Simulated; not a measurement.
**MoNH (septet): correlated methods under varied settings at a displaced geometry (v2)**

What do other methods and options give for MoNH (septet) at this geometry, and how long do they take?

Program: an electronic-structure code, Gaussian basis. Level of theory: the settings change from run to run. These are calculated values, not measurements.

21 further runs of the same task are left out: 3 for a known fault of the program, 7 that didn't finish, 11 set aside as unsound or not needed. Runs told in other sessions of the task aren't counted.

## (1) What is computed

The geometry is a PBE0/def2-TZVP stationary point (not a proven minimum) with its atoms shifted at random (size 0.100 Å). No spin-orbit coupling is included. Elements past krypton take def2 core potentials.

3 atoms, charge 0, spin multiplicity 7.

Atoms are counted from 1 here; the program's logs count them from 0.

Bond lengths: Mo1–N2 2.052 Å, N2–H3 1.007 Å. Angles: Mo1–N2–H3 116.1°.

## (2) CCSD(T)/def2-mTZVP

The input, in.yaml:

```yaml
crystal:
  periodic: [false, false, false]
  atoms:
    - {symbol: Mo, position_ang: [0.021615, 0.009943, 0.280820]}
    - {symbol: N, position_ang: [-0.143259, -0.121708, -1.760294]}
    - {symbol: H, position_ang: [-0.066639, 0.744914, -2.267976]}
basis:
  gaussian: {orbitals: def2-mTZVP, point_charges: [{charge: 1.00, position_ang: [4.279, -0.079, 0.678]}]}
magnetization: {spin_polarized: true, initial_magnetization: 6}
hamiltonian: {xc: {name: PBE}}
correlation: {method: ccsd_t, electrons: outside_noble_gas}
scf: {omitted_lower_state_checks: [cluster_reference]}
```

The run is started by

```
> dft run in.yaml --threads 1 --pin off --events-out ev --progress --plain --max-ram 2393MiB
```

What it wrote:

```text
Functional definition: PBE
  name "PBE"
  cite "Perdew, Burke & Ernzerhof, Phys. Rev. Lett. 77, 3865 (1996) doi:10.1103/PhysRevLett.77.3865"
  parent pbe
  parameter kappa = 0.804
  parameter beta = 0.06672455060314922
  exchange = pbe_x(kappa = kappa, mu = beta*pi^2/3)
  correlation = pbe_c(beta = beta)
these checks for a lower state are left out or cut short: cluster_reference
570 factors; integrals over basis functions are off by at most 1.1e-3 eV
mean field evaluation 1: about -3350.0704 eV, gradient 3.8e1 eV
mean field evaluation 2: about -3350.0689 eV, gradient 3.8e1 eV
mean field evaluation 4: about -3354.2651 eV, gradient 2.1e1 eV
mean field evaluation 8: about -3357.1982 eV, gradient 1.6e-1 eV
mean field evaluation 16: about -3357.1965 eV, gradient 2.4e-3 eV
mean field evaluation 32: about -3357.1855 eV, gradient 1.2e0 eV
mean field evaluation 64: about -3334.6020 eV, gradient 2.8e1 eV
mean field -3357.19645247 eV, -123.3746940389 hartree, gradient 4.4e-6 eV, S^2 12.013883; 7 other end points of the search recorded, 0 dependent functions left out
5 core orbitals not correlated: weight in the atoms' cores, before any rotation towards them, 0.997 or more for the frozen orbitals, at most 0.002 for the correlated occupied ones
reference -3333.75919618 eV, -122.5133907565 hartree; 9, 3 occupied and 41, 47 virtual orbitals, 570 factors
second order -5.78219409 eV of doubles, -0.52917016 eV of singles
cycle   1  -5.96174594 eV  change    3.3e-1 eV  update   1.1e-1
cycle   2  -6.20955889 eV  change   -2.5e-1 eV  update   6.3e-2
cycle   3  -6.31707318 eV  change   -1.1e-1 eV  update   2.0e-2
cycle   4  -6.32821400 eV  change   -1.1e-2 eV  update   1.0e-2
cycle   5  -6.33006078 eV  change   -1.8e-3 eV  update   6.3e-3
cycle   6  -6.33196442 eV  change   -1.9e-3 eV  update   3.6e-3
cycle   7  -6.33350744 eV  change   -1.5e-3 eV  update   2.3e-3
cycle   8  -6.33471387 eV  change   -1.2e-3 eV  update   1.4e-3
cycle   9  -6.33516241 eV  change   -4.5e-4 eV  update   9.6e-4
cycle  10  -6.33490961 eV  change    2.5e-4 eV  update   7.4e-4
cycle  11  -6.33531386 eV  change   -4.0e-4 eV  update   6.3e-4
cycle  12  -6.33511649 eV  change    2.0e-4 eV  update   5.6e-4
cycle  13  -6.33536903 eV  change   -2.5e-4 eV  update   4.9e-4
cycle  14  -6.33543018 eV  change   -6.1e-5 eV  update   3.7e-4
cycle  15  -6.33544800 eV  change   -1.8e-5 eV  update   2.3e-4
cycle  16  -6.33542742 eV  change    2.1e-5 eV  update   1.6e-4
cycle  17  -6.33546022 eV  change   -3.3e-5 eV  update   1.1e-4
cycle  18  -6.33547412 eV  change   -1.4e-5 eV  update   7.7e-5
cycle  19  -6.33546833 eV  change    5.8e-6 eV  update   4.1e-5
cycle  20  -6.33547135 eV  change   -3.0e-6 eV  update   2.3e-5
cycle  21  -6.33546650 eV  change    4.8e-6 eV  update   1.2e-5
perturbative correction -0.25931534 eV, -0.0095296628 hartree
Total energy: -3340.35397802 eV, -122.7557445190 hartree
Checks for a lower state left out: cluster_reference
```

It took 7.5 s on 1 thread of Arm Neoverse V1, shared host.

From the report: ⟨S²⟩ of the determinant 12.014 (pure septet: 12.00); correlation -6.5948 eV; T1 0.034; largest double amplitude 0.03. The orbitals are Kohn-Sham ones, so correlation energy and T1 don't compare with those on Hartree-Fock orbitals.

## (3) HF (UHF)/def2-SVP

The input, in.yaml:

```yaml
crystal:
  periodic: [false, false, false]
  atoms:
    - {symbol: Mo, position_ang: [0.021615, 0.009943, 0.280820]}
    - {symbol: N, position_ang: [-0.143259, -0.121708, -1.760294]}
    - {symbol: H, position_ang: [-0.066639, 0.744914, -2.267976]}
basis:
  gaussian: {orbitals: def2-SVP}
magnetization: {spin_polarized: true, initial_magnetization: 6}
hamiltonian: {xc: hf}
scf: {lower_state_search: off}
output: {orbitals: {seedname: orbitals}}
```

Launched as before.

What it wrote:

```text
Functional definition: HF
  name "HF"
  cite "Fock, Z. Phys. 61, 126 (1930) doi:10.1007/BF01340294"
  parent pbe
  exchange = exact_x
  correlation = 0
these checks for a lower state are left out or cut short: stability, starts, cluster_reference, orbital_swaps, neighbouring_geometries, increment
522 factors; integrals over basis functions are off by at most 7.3e-4 eV
mean field evaluation 1: about -3330.4584 eV, gradient 1.4e1 eV
mean field evaluation 2: about -3330.5733 eV, gradient 1.4e1 eV
mean field evaluation 4: about -3332.0744 eV, gradient 2.8e0 eV
mean field evaluation 8: about -3332.2884 eV, gradient 5.1e-1 eV
mean field evaluation 16: about -3332.3006 eV, gradient 1.9e-5 eV
mean field -3332.30055259 eV, -122.4597865934 hartree, gradient 1.7e-6 eV, S^2 12.022116; 0 other end points of the search recorded, 0 dependent functions left out
reference -3332.30055259 eV, -122.4597865934 hartree; 14, 8 occupied and 36, 42 virtual orbitals, 522 factors
Total energy: -3332.30055259 eV, -122.4597865934 hartree
Checks for a lower state left out: stability, starts, cluster_reference, orbital_swaps, neighbouring_geometries, increment
```

Wall time 0.39 s (1 thread of Arm Neoverse V1, shared host).

From the report: ⟨S²⟩ of the determinant 12.022 (pure septet: 12.00).

## (4) CCSD(T) on ROHF/def2-SVPD

The input, in.yaml:

```yaml
crystal:
  periodic: [false, false, false]
  atoms:
    - {symbol: Mo, position_ang: [0.021615, 0.009943, 0.280820]}
    - {symbol: N, position_ang: [-0.143259, -0.121708, -1.760294]}
    - {symbol: H, position_ang: [-0.066639, 0.744914, -2.267976]}
basis:
  gaussian: {orbitals: def2-SVPD}
magnetization: {spin_polarized: false, initial_magnetization: 6}
correlation: {method: ccsd_t, electrons: outside_noble_gas}
scf: {lower_state_search: off}
```

Same command.

What it wrote:

```text
Functional definition: HF
  name "HF"
  cite "Fock, Z. Phys. 61, 126 (1930) doi:10.1007/BF01340294"
  parent pbe
  exchange = exact_x
  correlation = 0
these checks for a lower state are left out or cut short: stability, starts, cluster_reference, orbital_swaps, neighbouring_geometries, increment
600 factors; integrals over basis functions are off by at most 1.3e-3 eV
mean field evaluation 1: about -3330.8997 eV, gradient 1.7e1 eV
mean field evaluation 2: about -3330.9929 eV, gradient 1.7e1 eV
mean field evaluation 4: about -3332.2410 eV, gradient 3.3e0 eV
mean field evaluation 8: about -3332.2918 eV, gradient 5.8e-1 eV
mean field evaluation 16: about -3332.2989 eV, gradient 2.3e-6 eV
mean field -3332.29888500 eV, -122.4597253103 hartree, gradient 2.3e-6 eV, S^2 12.000000; 0 other end points of the search recorded, 0 dependent functions left out
5 core orbitals not correlated: weight in the atoms' cores, before any rotation towards them, 0.997 or more for the frozen orbitals, at most 0.001 for the correlated occupied ones
reference -3332.29888500 eV, -122.4597253103 hartree; 9, 3 occupied and 48, 54 virtual orbitals, 600 factors
second order -5.98250153 eV of doubles, -0.08289900 eV of singles
cycle   1  -6.40322867 eV  change   -3.4e-1 eV  update   8.5e-2
cycle   2  -6.59131637 eV  change   -1.9e-1 eV  update   3.4e-2
cycle   3  -6.68658219 eV  change   -9.5e-2 eV  update   2.6e-2
cycle   4  -6.69551765 eV  change   -8.9e-3 eV  update   1.1e-2
cycle   5  -6.69515897 eV  change    3.6e-4 eV  update   6.5e-3
cycle   6  -6.70025285 eV  change   -5.1e-3 eV  update   3.6e-3
cycle   7  -6.70191264 eV  change   -1.7e-3 eV  update   2.0e-3
cycle   8  -6.70217187 eV  change   -2.6e-4 eV  update   1.2e-3
cycle   9  -6.70235544 eV  change   -1.8e-4 eV  update   6.8e-4
cycle  10  -6.70223478 eV  change    1.2e-4 eV  update   4.3e-4
cycle  11  -6.70232007 eV  change   -8.5e-5 eV  update   2.6e-4
cycle  12  -6.70240283 eV  change   -8.3e-5 eV  update   1.4e-4
cycle  13  -6.70242904 eV  change   -2.6e-5 eV  update   7.4e-5
cycle  14  -6.70243077 eV  change   -1.7e-6 eV  update   4.5e-5
cycle  15  -6.70242193 eV  change    8.8e-6 eV  update   2.4e-5
cycle  16  -6.70241825 eV  change    3.7e-6 eV  update   1.2e-5
perturbative correction -0.23363523 eV, -0.0085859363 hartree
Total energy: -3339.23493848 eV, -122.7146205743 hartree
Checks for a lower state left out: stability, starts, cluster_reference, orbital_swaps, neighbouring_geometries, increment
```

It took 2.3 s on 1 thread of Arm Neoverse V1, shared host.

From the report: correlation -6.9361 eV; T1 0.034; largest double amplitude 0.03.

## (5) The runs in one table

```csv
level,correlated,functions,energy (eV),time
"CCSD(T)/def2-mTZVP (beside a point charge, on PBE orbitals)",outside noble gas,55,-3340.3540,7.5 s
HF (UHF)/def2-SVP,,50,-3332.3006,0.39 s
CCSD(T) on ROHF/def2-SVPD,outside noble gas,62,-3339.2349,2.3 s
```

## (6) Results

| quantity | value |
| --- | --- |
| runs | 3 |
| quickest | HF (UHF)/def2-SVP, 0.39 s |
| slowest | CCSD(T)/def2-mTZVP (beside a point charge, on PBE orbitals), 7.5 s |

What this shows: Total energies in different bases, with other cores or another treatment of relativity can't be set against each other. CCSD(T)/def2-mTZVP (beside a point charge, on PBE orbitals) took 19 times as long as HF (UHF)/def2-SVP; the jobs differ in more than the method.
